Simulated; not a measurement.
# GePtBr6: further runs on a relaxed guess, part 3 of 3

Aim: for this structure of GePtBr6, see whether it has a gap, which orbitals make up the states near it and how charge is shared, tighten the relaxation, compute its phonons and get its elastic tensor.

DFT PBE, scalar-relativistic, plane waves, PAW. The steps go on from the part before.

### Step 7. Elastic constants, atoms relaxed

File input.yaml:

```yaml
crystal:
  lattice:
    - [0.0, 5.238367271, 5.238367271]
    - [5.238367271, 0.0, 5.238367271]
    - [5.238367271, 5.238367271, 0.0]
  atoms:
    - { symbol: Ge, position: [0.0, 0.0, 0.0] }
    - { symbol: Pt, position: [0.5, 0.5, 0.5] }
    - { symbol: Br, position: [0.7413639884, 0.2586360116, 0.2586360116] }
    - { symbol: Br, position: [0.2586360116, 0.7413639884, 0.7413639884] }
    - { symbol: Br, position: [0.2586360116, 0.7413639884, 0.2586360116] }
    - { symbol: Br, position: [0.7413639884, 0.2586360116, 0.7413639884] }
    - { symbol: Br, position: [0.2586360116, 0.2586360116, 0.7413639884] }
    - { symbol: Br, position: [0.7413639884, 0.7413639884, 0.2586360116] }
basis:
  ecutwfc: 420
kpoints:
  mp_grid: { grid: [6, 6, 6] }
hamiltonian:
  xc: pbe
scf:
  occupations: { method: fixed }
output:
  forces: true
  stress: true
  eigenvalues: true
elastic:
  mode: relaxed_ion
  stencil: two_point
```

The run is started by

```sh
$ dft run input.yaml --threads 1 --pin off --max-ram 2048MiB --backend cpu --events-out ev --progress --plain --runs-dir out
```

Standard output:

```text
Warning: RAYON_NUM_THREADS=1 ignored (pool sized by the plan → 1); use --threads N
Engine: dft, x86_64-unknown-linux-gnu
Pseudopotentials: kind: paw
Pseudopotential: Ge, paw, valence charge 14, recommended cutoff 420 eV (normal), Ge.paw
Pseudopotential: Pt, paw, valence charge 18, recommended cutoff 420 eV (normal), Pt.paw
Pseudopotential: Br, paw, valence charge 7, recommended cutoff 420 eV (normal), Br.paw
Functional definition: PBE
  parameter kappa = 0.804
  parameter beta = 0.06672455060314922
  exchange = pbe_x(kappa = kappa, mu = beta*pi^2/3)
  correlation = pbe_c(beta = beta)
Crystal: 8 atoms, lattice volume = 287.487 Å³
Basis set: ecut = 420 eV, 5601 PW (Γ), exchange–correlation on 100×100×100 points (8 copies of the dense FFT grid, shifted against one another)
Bands: 45, of which v1, the nominal top of the filled ones, is band 37 counted from 1 (36 counted from 0)
Symmetry: 48 space group operations
Space group: Fm-3m (ITA 225), of the structure as read, at distance tolerance 6.6e-5 Å
k-points: 16 of 216
Non-local potential: Ge, projectors of the file, l = 0: 2, l = 1: 2, l = 2: 3, l = 3: 1
Non-local potential: Pt, projectors of the file, l = 0: 3, l = 1: 2, l = 2: 2, l = 3: 1
Non-local potential: Br, projectors of the file, l = 0: 2, l = 1: 2, l = 2: 2
PAW form: soft (Blöchl's): semilocal exchange-correlation on the pseudo side does not see the compensation charge
PAW one-centre angular grid: Ge, 590 points (default); XC on 64 Gauss nodes
PAW one-centre angular grid: Pt, 590 points (default); XC on 64 Gauss nodes
PAW one-centre angular grid: Br, 110 points (default); XC on 64 Gauss nodes
Initial density: superposition of atomic densities (neutral atoms: chi_scale 0, normalization atom), corrected by the library's trained network
Initial wavefunctions: pseudopotential atomic-orbital guess
Functional: x = pbe(κ = 0.804, μ = 0.2195149727645171), c = pbe(β = 0.06672455060314922)
SCF iter   1: F=—  HF=-33518.655896 eV  |F-HF|=—  |Δ(HF+E_count)|=         —  Δρ=8.03e-3  dr2=2.44e-1  ethr=1.77e-3  ⟨swp⟩=5.4  Hψ=2627  notcnv=0  defer=96
preconditioner: auto → Resta (q_TF=auto, 2.176 Å⁻¹)  ε∞=4.1  [insulator: Δε(μ)=0.433 eV  Ē_g=9.305 eV  n_scr=58 (ndim 8)  ℏωp=16.4 eV  f_vac=0.222  ε∞_Penn≈4.1  vacuum switching on, ρ_ref=6.3e-3 e/Å³]
SCF iter   2: F=—  HF=-33518.631172 eV  |F-HF|=—  |Δ(HF+E_count)|=   2.47e-2  Δρ=4.11e-3  dr2=8.69e-2  ethr=3.29e-4  ⟨swp⟩=2.2  Hψ=1194  notcnv=0  defer=96
SCF iter   3: F=—  HF=-33518.619169 eV  |F-HF|=—  |Δ(HF+E_count)|=   1.20e-2  Δρ=1.88e-3  dr2=9.63e-3  ethr=1.17e-4  ⟨swp⟩=2.0  Hψ=1032  notcnv=0  defer=96
SCF iter   4: F=—  HF=-33518.616644 eV  |F-HF|=—  |Δ(HF+E_count)|=   2.52e-3  Δρ=5.09e-4  dr2=8.42e-4  ethr=1.30e-5  ⟨swp⟩=2.0  Hψ=1056  notcnv=0  defer=96
SCF iter   5: F=—  HF=-33518.616368 eV  |F-HF|=—  |Δ(HF+E_count)|=   2.76e-4  Δρ=8.32e-5  dr2=5.22e-5  ethr=1.14e-6  ⟨swp⟩=2.6  Hψ=1247  notcnv=0  defer=96
SCF iter   6: F=—  HF=-33518.616374 eV  |F-HF|=—  |Δ(HF+E_count)|=   6.31e-6  Δρ=4.01e-5  dr2=6.80e-6  ethr=7.06e-8  ⟨swp⟩=2.1  Hψ=1117  notcnv=0  defer=89
SCF iter   7: F=—  HF=-33518.616294 eV  |F-HF|=—  |Δ(HF+E_count)|=   8.02e-5  Δρ=1.10e-5  dr2=4.75e-7  ethr=9.19e-9  ⟨swp⟩=2.4  Hψ=1212  notcnv=0  defer=69
SCF iter   8: F=—  HF=-33518.616294 eV  |F-HF|=—  |Δ(HF+E_count)|=   2.31e-7  Δρ=3.16e-6  dr2=2.16e-8  ethr=6.41e-10  ⟨swp⟩=2.2  Hψ=1154  notcnv=0  defer=69
SCF iter   9: F=—  HF=-33518.616294 eV  |F-HF|=—  |Δ(HF+E_count)|=   2.69e-8  Δρ=4.36e-7  dr2=6.91e-10  ethr=2.92e-11  ⟨swp⟩=2.0  Hψ=995  notcnv=0  defer=69
SCF iter  10: F=—  HF=-33518.616294 eV  |F-HF|=—  |Δ(HF+E_count)|=  5.09e-10  Δρ=1.17e-7  dr2=4.20e-11  ethr=9.34e-13 (applied; sched 1.00e-12)  ⟨swp⟩=2.8  Hψ=1322  notcnv=0  defer=69
SCF iter  11: F=—  HF=-33518.616294 eV  |F-HF|=—  |Δ(HF+E_count)|=  6.55e-11  Δρ=5.09e-8  dr2=1.09e-11  ethr=5.67e-14 (applied; sched 1.00e-12)  ⟨swp⟩=2.0  Hψ=1189  notcnv=0  defer=69
SCF iter  12: F=—  HF=-33518.616294 eV  |F-HF|=—  |Δ(HF+E_count)|=    0.00e0  Δρ=2.37e-8  dr2=3.35e-12  ethr=1.48e-14 (applied; sched 1.00e-12)  ⟨swp⟩=2.0  Hψ=1173  notcnv=0  defer=69
SCF iter  13: F=-33518.616294 eV  HF=-33518.616294 eV  |F-HF|=1.46e-11  |Δ(HF+E_count)|=    0.00e0  Δρ=3.65e-9  dr2=5.62e-14  ethr=1.00e-12  ⟨swp⟩=15.3  Hψ=4621  notcnv=0
SCF 1 converged in 13 iterations: F = -33518.616294 eV  dr2 = 5.62e-14
relax step   1: F+E_penalty+E_count = -33518.61629441 eV  Δ(F+E_penalty+E_count) = +0.000e0 eV  max|allowed force component| = 9.838e-5 eV/Å  Δτ_max = 0.0000 Å  (13 SCF iters, accepted)
Initial density: handed on by an earlier stage of this run
Initial wavefunctions: pseudopotential atomic-orbital guess (no wavefunctions were taken with the density)
iter 1 solved again at ethr=2.08e-6 eV; its pass at ethr=3.10e-3 eV (dr2=1.54e-3 eV) is discarded
SCF iter   1: F=—  HF=-33518.616371 eV  |F-HF|=—  |Δ(HF+E_count)|=         —  Δρ=1.82e-5  dr2=4.62e-6  ethr=2.08e-6  ⟨swp⟩=3.2  Hψ=4305  notcnv=0  defer=96
eigensolver tolerance schedule: the retry pair's looser diagonalisation over-reported the residual by 331.42 of it (diagonalisation noise at 0.29 of the residual, at the tolerance the schedule requests for it); recorded, not acted on — ethr = c·dr2/N_el stays at c = 1.0e-1
preconditioner: auto → Resta (q_TF=auto, 2.176 Å⁻¹)  ε∞=4.1  [insulator: Δε(μ)=0.290 eV  Ē_g=9.251 eV  n_scr=58 (ndim 8)  ℏωp=16.4 eV  f_vac=0.226  ε∞_Penn≈4.1]
SCF iter   2: F=—  HF=-33518.616295 eV  |F-HF|=—  |Δ(HF+E_count)|=   7.63e-5  Δρ=1.35e-5  dr2=7.73e-7  ethr=6.25e-9  ⟨swp⟩=3.6  Hψ=1490  notcnv=0  defer=96
SCF iter   3: F=—  HF=-33518.616294 eV  |F-HF|=—  |Δ(HF+E_count)|=   1.12e-7  Δρ=3.03e-6  dr2=1.02e-7  ethr=1.04e-9  ⟨swp⟩=2.0  Hψ=970  notcnv=0  defer=96
SCF iter   4: F=—  HF=-33518.616294 eV  |F-HF|=—  |Δ(HF+E_count)|=   1.63e-8  Δρ=1.10e-6  dr2=1.02e-8  ethr=1.37e-10  ⟨swp⟩=2.5  Hψ=1008  notcnv=0  defer=96
SCF iter   5: F=—  HF=-33518.616294 eV  |F-HF|=—  |Δ(HF+E_count)|=   1.89e-9  Δρ=3.61e-7  dr2=7.55e-10  ethr=1.37e-11  ⟨swp⟩=2.3  Hψ=1052  notcnv=0  defer=96
SCF iter   6: F=—  HF=-33518.616294 eV  |F-HF|=—  |Δ(HF+E_count)|=  1.02e-10  Δρ=1.28e-7  dr2=6.41e-11  ethr=1.02e-12  ⟨swp⟩=2.2  Hψ=1108  notcnv=0  defer=96
SCF iter   7: F=—  HF=-33518.616294 eV  |F-HF|=—  |Δ(HF+E_count)|=  2.91e-11  Δρ=3.77e-8  dr2=4.04e-12  ethr=8.66e-14 (applied; sched 1.00e-12)  ⟨swp⟩=2.4  Hψ=1184  notcnv=0  defer=96
SCF iter   8: F=—  HF=-33518.616294 eV  |F-HF|=—  |Δ(HF+E_count)|=  1.46e-11  Δρ=1.24e-8  dr2=4.09e-13  ethr=5.46e-15 (applied; sched 1.00e-12)  ⟨swp⟩=2.0  Hψ=1176  notcnv=0  defer=96
SCF iter   9: F=-33518.616294 eV  HF=-33518.616294 eV  |F-HF|=1.46e-11  |Δ(HF+E_count)|=  1.46e-11  Δρ=2.22e-9  dr2=1.43e-14  ethr=1.00e-12  ⟨swp⟩=5.0  Hψ=2569  notcnv=0
SCF 2 converged in 9 iterations: F = -33518.616294 eV  dr2 = 1.43e-14
relax step   2: F+E_penalty+E_count = -33518.61629441 eV  Δ(F+E_penalty+E_count) = -2.066e-9 eV  max|allowed force component| = 4.681e-5 eV/Å  Δτ_max = 0.0000 Å  (9 SCF iters, accepted)
iter 1 solved again at ethr=2.16e-6 eV; its pass at ethr=3.10e-3 eV (dr2=1.60e-3 eV) is discarded
SCF iter   1: F=—  HF=-33518.616366 eV  |F-HF|=—  |Δ(HF+E_count)|=         —  Δρ=3.07e-6  dr2=1.89e-8  ethr=2.16e-6  ⟨swp⟩=3.2  Hψ=4302  notcnv=0  defer=96
eigensolver tolerance schedule: the retry pair's looser diagonalisation over-reported the residual by 84420.19 of it (diagonalisation noise at an unbounded share of the residual, at the tolerance the schedule requests for it); recorded, not acted on — ethr = c·dr2/N_el stays at c = 1.0e-1
SCF iter   2: F=—  HF=-33518.616294 eV  |F-HF|=—  |Δ(HF+E_count)|=   7.18e-5  Δρ=1.60e-6  dr2=5.45e-9  ethr=2.55e-11  ⟨swp⟩=4.9  Hψ=2365  notcnv=0  defer=96
SCF iter   3: F=—  HF=-33518.616294 eV  |F-HF|=—  |Δ(HF+E_count)|=   1.36e-9  Δρ=1.02e-6  dr2=2.11e-9  ethr=7.37e-12  ⟨swp⟩=2.1  Hψ=814  notcnv=0  defer=96
SCF iter   4: F=—  HF=-33518.616294 eV  |F-HF|=—  |Δ(HF+E_count)|=  3.42e-10  Δρ=7.42e-7  dr2=1.08e-9  ethr=2.85e-12  ⟨swp⟩=1.5  Hψ=681  notcnv=0  defer=96
SCF iter   5: F=—  HF=-33518.616294 eV  |F-HF|=—  |Δ(HF+E_count)|=  1.67e-10  Δρ=5.17e-7  dr2=5.29e-10  ethr=1.46e-12  ⟨swp⟩=1.4  Hψ=684  notcnv=0  defer=96
SCF iter   6: F=—  HF=-33518.616294 eV  |F-HF|=—  |Δ(HF+E_count)|=  6.55e-11  Δρ=3.82e-7  dr2=2.88e-10  ethr=7.15e-13 (applied; sched 1.00e-12)  ⟨swp⟩=1.1  Hψ=675  notcnv=0  defer=96
SCF iter   7: F=—  HF=-33518.616294 eV  |F-HF|=—  |Δ(HF+E_count)|=  7.28e-12  Δρ=3.13e-7  dr2=2.05e-10  ethr=3.89e-13 (applied; sched 1.00e-12)  ⟨swp⟩=1.6  Hψ=689  notcnv=0  defer=96
SCF iter   8: F=—  HF=-33518.616294 eV  |F-HF|=—  |Δ(HF+E_count)|=    0.00e0  Δρ=3.22e-7  dr2=2.14e-10  ethr=2.77e-13 (applied; sched 1.00e-12)  ⟨swp⟩=1.2  Hψ=678  notcnv=0  defer=96
SCF iter   9: F=—  HF=-33518.616294 eV  |F-HF|=—  |Δ(HF+E_count)|=    0.00e0  Δρ=3.21e-7  dr2=2.12e-10  ethr=2.89e-13 (applied; sched 1.00e-12)  ⟨swp⟩=1.0  Hψ=673  notcnv=0  defer=96
SCF iter  10: F=—  HF=-33518.616294 eV  |F-HF|=—  |Δ(HF+E_count)|=  5.82e-11  Δρ=1.18e-7  dr2=2.73e-11  ethr=2.87e-13 (applied; sched 1.00e-12)  ⟨swp⟩=2.0  Hψ=1082  notcnv=0  defer=96
SCF iter  11: F=—  HF=-33518.616294 eV  |F-HF|=—  |Δ(HF+E_count)|=  1.46e-11  Δρ=3.36e-8  dr2=2.32e-12  ethr=3.70e-14 (applied; sched 1.00e-12)  ⟨swp⟩=2.1  Hψ=1179  notcnv=0  defer=96
SCF iter  12: F=—  HF=-33518.616294 eV  |F-HF|=—  |Δ(HF+E_count)|=  1.46e-11  Δρ=1.52e-8  dr2=5.70e-13  ethr=3.14e-15 (applied; sched 1.00e-12)  ⟨swp⟩=2.0  Hψ=847  notcnv=0  defer=96
SCF iter  13: F=—  HF=-33518.616294 eV  |F-HF|=—  |Δ(HF+E_count)|=    0.00e0  Δρ=8.58e-9  dr2=2.17e-13  ethr=7.71e-16 (applied; sched 1.00e-12)  ⟨swp⟩=2.1  Hψ=1027  notcnv=0  defer=96
SCF iter  14: F=-33518.616294 eV  HF=-33518.616294 eV  |F-HF|=0.00e0  |Δ(HF+E_count)|=    0.00e0  Δρ=4.27e-9  dr2=3.32e-14  ethr=1.00e-12  ⟨swp⟩=15.2  Hψ=3962  notcnv=0
SCF 3 converged in 14 iterations: F = -33518.616294 eV  dr2 = 3.32e-14
Crystal: 8 atoms, lattice volume = 286.912 Å³
Symmetry: 16 space group operations
k-points: 30 of 216
iter 1 solved again at ethr=3.27e-5 eV; its pass at ethr=3.10e-3 eV (dr2=2.42e-2 eV) is discarded
SCF iter   1: F=—  HF=-33518.621571 eV  |F-HF|=—  |Δ(HF+E_count)|=         —  Δρ=2.68e-3  dr2=1.90e-2  ethr=3.27e-5  ⟨swp⟩=3.0  Hψ=7210  notcnv=0  defer=180
preconditioner: auto → Resta (q_TF=auto, 2.177 Å⁻¹)  ε∞=4.1  [insulator: Δε(μ)=0.285 eV  Ē_g=9.257 eV  n_scr=58 (ndim 8)  ℏωp=16.4 eV  f_vac=0.226  ε∞_Penn≈4.1]
SCF iter   2: F=—  HF=-33518.617559 eV  |F-HF|=—  |Δ(HF+E_count)|=   4.01e-3  Δρ=1.34e-3  dr2=7.60e-3  ethr=2.56e-5  ⟨swp⟩=2.5  Hψ=2420  notcnv=0  defer=180
SCF iter   3: F=—  HF=-33518.616439 eV  |F-HF|=—  |Δ(HF+E_count)|=   1.12e-3  Δρ=6.53e-4  dr2=1.00e-3  ethr=1.03e-5  ⟨swp⟩=2.1  Hψ=1935  notcnv=0  defer=180
SCF iter   4: F=—  HF=-33518.616128 eV  |F-HF|=—  |Δ(HF+E_count)|=   3.10e-4  Δρ=1.80e-4  dr2=9.30e-5  ethr=1.36e-6  ⟨swp⟩=2.0  Hψ=2390  notcnv=0  defer=180
SCF iter   5: F=—  HF=-33518.616114 eV  |F-HF|=—  |Δ(HF+E_count)|=   1.48e-5  Δρ=3.59e-5  dr2=8.25e-6  ethr=1.26e-7  ⟨swp⟩=2.0  Hψ=1927  notcnv=0  defer=162
SCF iter   6: F=—  HF=-33518.616114 eV  |F-HF|=—  |Δ(HF+E_count)|=   4.89e-7  Δρ=1.61e-5  dr2=1.37e-6  ethr=1.11e-8  ⟨swp⟩=2.0  Hψ=2231  notcnv=0  defer=127
SCF iter   7: F=—  HF=-33518.616004 eV  |F-HF|=—  |Δ(HF+E_count)|=   1.10e-4  Δρ=4.63e-6  dr2=1.71e-7  ethr=1.85e-9  ⟨swp⟩=2.5  Hψ=2184  notcnv=0  defer=95
SCF iter   8: F=—  HF=-33518.616004 eV  |F-HF|=—  |Δ(HF+E_count)|=   9.81e-9  Δρ=1.64e-6  dr2=1.22e-8  ethr=2.31e-10  ⟨swp⟩=2.1  Hψ=1808  notcnv=0  defer=95
SCF iter   9: F=—  HF=-33518.616004 eV  |F-HF|=—  |Δ(HF+E_count)|=   2.28e-9  Δρ=4.11e-7  dr2=6.82e-10  ethr=1.64e-11  ⟨swp⟩=2.0  Hψ=2238  notcnv=0  defer=95
SCF iter  10: F=—  HF=-33518.616004 eV  |F-HF|=—  |Δ(HF+E_count)|=  9.46e-11  Δρ=9.28e-8  dr2=2.51e-11  ethr=9.22e-13 (applied; sched 1.00e-12)  ⟨swp⟩=2.0  Hψ=2233  notcnv=0  defer=95
SCF iter  11: F=—  HF=-33518.616004 eV  |F-HF|=—  |Δ(HF+E_count)|=  2.91e-11  Δρ=2.23e-8  dr2=1.74e-12  ethr=3.39e-14 (applied; sched 1.00e-12)  ⟨swp⟩=2.0  Hψ=2252  notcnv=0  defer=95
SCF iter  12: F=—  HF=-33518.616004 eV  |F-HF|=—  |Δ(HF+E_count)|=    0.00e0  Δρ=5.26e-9  dr2=1.25e-13  ethr=2.35e-15 (applied; sched 1.00e-12)  ⟨swp⟩=2.0  Hψ=2252  notcnv=0  defer=95
SCF iter  13: F=-33518.616004 eV  HF=-33518.616004 eV  |F-HF|=7.28e-12  |Δ(HF+E_count)|=    0.00e0  Δρ=2.72e-9  dr2=3.54e-14  ethr=1.00e-12  ⟨swp⟩=4.1  Hψ=4339  notcnv=0
SCF 4 converged in 13 iterations: F = -33518.616004 eV  dr2 = 3.54e-14
relax step   1: F+E_penalty+E_count = -33518.61600394 eV  Δ(F+E_penalty+E_count) = +0.000e0 eV  max|allowed force component| = 2.539e-2 eV/Å  Δτ_max = 0.0000 Å  (13 SCF iters, accepted)
[... 15 lines left out ...]
relax step   2: F+E_penalty+E_count = -33518.61607770 eV  Δ(F+E_penalty+E_count) = -7.376e-5 eV  max|allowed force component| = 6.529e-3 eV/Å  Δτ_max = 0.0023 Å  (11 SCF iters, accepted)
[... 12 lines left out ...]
relax step   3: F+E_penalty+E_count = -33518.61608826 eV  Δ(F+E_penalty+E_count) = -1.056e-5 eV  max|allowed force component| = 1.028e-3 eV/Å  Δτ_max = 0.0010 Å  (10 SCF iters, accepted)
[... 11 lines left out ...]
relax step   4: F+E_penalty+E_count = -33518.61608852 eV  Δ(F+E_penalty+E_count) = -2.652e-7 eV  max|allowed force component| = 1.334e-5 eV/Å  Δτ_max = 0.0001 Å  (9 SCF iters, accepted)
[... 27 lines left out ...]
relax step   1: F+E_penalty+E_count = -33518.61600750 eV  Δ(F+E_penalty+E_count) = +0.000e0 eV  max|allowed force component| = 2.471e-2 eV/Å  Δτ_max = 0.0000 Å  (13 SCF iters, accepted)
[... 14 lines left out ...]
relax step   2: F+E_penalty+E_count = -33518.61609179 eV  Δ(F+E_penalty+E_count) = -8.429e-5 eV  max|allowed force component| = 1.954e-3 eV/Å  Δτ_max = 0.0032 Å  (11 SCF iters, accepted)
SCF iter   1: F=—  HF=-33518.616078 eV  |F-HF|=—  |Δ(HF+E_count)|=         —  Δρ=1.04e-5  dr2=2.94e-7  ethr=3.86e-9  ⟨swp⟩=4.4  Hψ=3250  notcnv=0  defer=88
preconditioner: auto → Resta (q_TF=auto, 2.175 Å⁻¹)  ε∞=4.1  [insulator: Δε(μ)=0.286 eV  Ē_g=9.237 eV  n_scr=58 (ndim 8)  ℏωp=16.4 eV  f_vac=0.227  ε∞_Penn≈4.1]
SCF iter   2: F=—  HF=-33518.616092 eV  |F-HF|=—  |Δ(HF+E_count)|=   1.46e-5  Δρ=5.24e-6  dr2=6.48e-8  ethr=3.98e-10  ⟨swp⟩=2.0  Hψ=2253  notcnv=0  defer=88
SCF iter   3: F=—  HF=-33518.616092 eV  |F-HF|=—  |Δ(HF+E_count)|=   7.35e-9  Δρ=2.93e-6  dr2=2.69e-8  ethr=8.75e-11  ⟨swp⟩=2.1  Hψ=1851  notcnv=0  defer=88
SCF iter   4: F=—  HF=-33518.616092 eV  |F-HF|=—  |Δ(HF+E_count)|=   3.38e-9  Δρ=9.08e-7  dr2=1.25e-9  ethr=3.64e-11  ⟨swp⟩=2.2  Hψ=1892  notcnv=0  defer=88
SCF iter   5: F=—  HF=-33518.616092 eV  |F-HF|=—  |Δ(HF+E_count)|=  1.53e-10  Δρ=1.46e-7  dr2=7.81e-11  ethr=1.68e-12  ⟨swp⟩=2.8  Hψ=2299  notcnv=0  defer=88
SCF iter   6: F=—  HF=-33518.616092 eV  |F-HF|=—  |Δ(HF+E_count)|=  1.46e-11  Δρ=5.19e-8  dr2=1.33e-11  ethr=1.05e-13 (applied; sched 1.00e-12)  ⟨swp⟩=2.4  Hψ=2082  notcnv=0  defer=88
SCF iter   7: F=—  HF=-33518.616092 eV  |F-HF|=—  |Δ(HF+E_count)|=  7.28e-12  Δρ=2.17e-8  dr2=3.12e-12  ethr=1.80e-14 (applied; sched 1.00e-12)  ⟨swp⟩=2.0  Hψ=1935  notcnv=0  defer=88
SCF iter   8: F=—  HF=-33518.616092 eV  |F-HF|=—  |Δ(HF+E_count)|=  7.28e-12  Δρ=6.50e-9  dr2=2.77e-13  ethr=4.21e-15 (applied; sched 1.00e-12)  ⟨swp⟩=2.0  Hψ=2200  notcnv=0  defer=88
SCF iter   9: F=-33518.616092 eV  HF=-33518.616092 eV  |F-HF|=0.00e0  |Δ(HF+E_count)|=  1.46e-11  Δρ=2.04e-9  dr2=2.14e-14  ethr=1.00e-12  ⟨swp⟩=5.0  Hψ=4575  notcnv=0
SCF 11 converged in 9 iterations: F = -33518.616092 eV  dr2 = 2.14e-14
relax step   3: F+E_penalty+E_count = -33518.61609229 eV  Δ(F+E_penalty+E_count) = -5.042e-7 eV  max|allowed force component| = 1.759e-5 eV/Å  Δτ_max = 0.0003 Å  (9 SCF iters, accepted)
iter 1 solved again at ethr=1.00e-12 eV; its pass at ethr=3.10e-3 eV (dr2=1.77e-11 eV) is discarded
SCF iter   1: F=—  HF=-33518.616078 eV  |F-HF|=—  |Δ(HF+E_count)|=         —  Δρ=1.37e-7  dr2=3.23e-11  ethr=1.00e-12  ⟨swp⟩=2.0  Hψ=4930  notcnv=0  defer=88
preconditioner: auto → Resta (q_TF=auto, 2.175 Å⁻¹)  ε∞=4.1  [insulator: Δε(μ)=0.285 eV  Ē_g=9.236 eV  n_scr=58 (ndim 8)  ℏωp=16.4 eV  f_vac=0.227  ε∞_Penn≈4.1]
SCF iter   2: F=—  HF=-33518.616092 eV  |F-HF|=—  |Δ(HF+E_count)|=   1.47e-5  Δρ=9.45e-8  dr2=2.88e-11  ethr=4.37e-14 (applied; sched 1.00e-12)  ⟨swp⟩=3.1  Hψ=3299  notcnv=0  defer=88
SCF iter   3: F=—  HF=-33518.616092 eV  |F-HF|=—  |Δ(HF+E_count)|=  1.46e-11  Δρ=4.71e-8  dr2=4.37e-12  ethr=3.89e-14 (applied; sched 1.00e-12)  ⟨swp⟩=1.0  Hψ=1262  notcnv=0  defer=88
SCF iter   4: F=—  HF=-33518.616092 eV  |F-HF|=—  |Δ(HF+E_count)|=  7.28e-12  Δρ=3.59e-8  dr2=2.44e-12  ethr=5.90e-15 (applied; sched 1.00e-12)  ⟨swp⟩=1.5  Hψ=1276  notcnv=0  defer=88
SCF iter   5: F=—  HF=-33518.616092 eV  |F-HF|=—  |Δ(HF+E_count)|=    0.00e0  Δρ=2.16e-8  dr2=7.58e-13  ethr=3.30e-15 (applied; sched 1.00e-12)  ⟨swp⟩=1.3  Hψ=1271  notcnv=0  defer=88
SCF iter   6: F=—  HF=-33518.616092 eV  |F-HF|=—  |Δ(HF+E_count)|=    0.00e0  Δρ=1.16e-8  dr2=2.29e-13  ethr=1.02e-15 (applied; sched 1.00e-12)  ⟨swp⟩=1.6  Hψ=1283  notcnv=0  defer=88
SCF iter   7: F=-33518.616092 eV  HF=-33518.616092 eV  |F-HF|=7.28e-12  |Δ(HF+E_count)|=  7.28e-12  Δρ=2.39e-9  dr2=1.12e-14  ethr=1.00e-12  ⟨swp⟩=4.0  Hψ=4230  notcnv=0
SCF 12 converged in 7 iterations: F = -33518.616092 eV  dr2 = 1.12e-14
Crystal: 8 atoms, lattice volume = 287.486 Å³
Basis set: ecut = 420 eV, 5609 PW (Γ), exchange–correlation on 100×100×100 points (8 copies of the dense FFT grid, shifted against one another)
Symmetry: 8 space group operations
k-points: 46 of 216
iter 1 solved again at ethr=4.81e-6 eV; its pass at ethr=3.10e-3 eV (dr2=3.56e-3 eV) is discarded
SCF iter   1: F=—  HF=-33518.616671 eV  |F-HF|=—  |Δ(HF+E_count)|=         —  Δρ=1.23e-3  dr2=1.94e-3  ethr=4.81e-6  ⟨swp⟩=3.2  Hψ=12358  notcnv=0  defer=276
preconditioner: auto → Resta (q_TF=auto, 2.176 Å⁻¹)  ε∞=4.1  [insulator: Δε(μ)=0.286 eV  Ē_g=9.249 eV  n_scr=58 (ndim 8)  ℏωp=16.4 eV  f_vac=0.226  ε∞_Penn≈4.1]
Step cancelled. What follows is not a result of the run: it is the report of the last solve that finished, which converged after 7 SCF iterations.
Free energy (F): -33518.616092 eV
Harris-Foulkes:  -33518.616092 eV  (|F-HF|=7.28e-12)
Internal energy: -33518.616092 eV  (E = F + TS)
E sigma→0 (E₀):  -33518.616092 eV
Fermi energy:    1.538143 eV
--- Per-component energies (eV) ---
  E_band       = -916.875378
  E_kinetic    = 1537.585407
  E_local      = -9067.788479  (includes V_loc(G=0)·N_el)
  E_nonlocal   = 1034.920701
  E_hartree    = 3609.000233
  E_xc         = -1916.239768
  E_vxc        = -978.137124  (∫ρ·V_xc dr)
  E_paw        = -24949.068507  (= ΣΔE_a)
  E_vpaw       = -661.456910  (= ΣTr[D̂ρ^β])
  E_aug_tail   = 0.000559  (compensation charges beyond the density's cutoff)
  E_ewald      = -3767.026238
  E_smearing   = -0.000000  (= −TS)
  E_closure    = -0.000000  (closes the sum)
  Σ components = -33518.616092   (vs F -33518.616092, Δ=0.00e0)
--- Forces (eV/Å), atoms counted from 1 ---
  atom   1  Ge     0.00000000    -0.00000000    -0.00000000
  atom   2  Pt     0.00000000    -0.00000000     0.00000000
  atom   3  Br    -0.00001756     0.00000000     0.00000000
  atom   4  Br     0.00001756    -0.00000000     0.00000000
  atom   5  Br     0.00000000     0.00000194    -0.00000000
  atom   6  Br     0.00000000    -0.00000194    -0.00000000
  atom   7  Br     0.00000000    -0.00000000     0.00000194
  atom   8  Br     0.00000000    -0.00000000    -0.00000194
  max |Σ_I F_I| component: 1.39e-17 eV/Å
--- Stress (GPa, compression-positive) ---
       -0.111859       0.000000       0.000000
        0.000000      -0.030151      -0.000000
        0.000000      -0.000000      -0.030151
  P = ⅓ Tr σ = -0.0574 GPa (-0.574 kbar)
End of that report.
Error: SIGTERM received: cancelled by the caller after 1 completed SCF iterations
```

Wall time 4 min (1 thread of Intel Xeon Platinum 8259CL at 2.50GHz (Skylake/Cascade Lake), shared host).

It was stopped at the time limit.

### Step 8. Results

What follows sums up all 3 parts.

| quantity | value |
| --- | --- |
| gap | 0.27 eV, indirect on the path |
| Bader charges | Ge +1.04, Pt +0.55, Br -0.26 e |

In words: It has a gap of 0.27 eV, with the valence top at Γ and the conduction bottom between K and Γ on the path. Of the projected weight, the top eV of the valence band is Br 4p (88 %), and the lowest eV of the conduction band Br 4p (51 %) and Pt 5d (28 %). Bader charges of up to 1.0 e point to polar bonding. These runs have no spin-orbit coupling; with Pt it would split and shift bands.
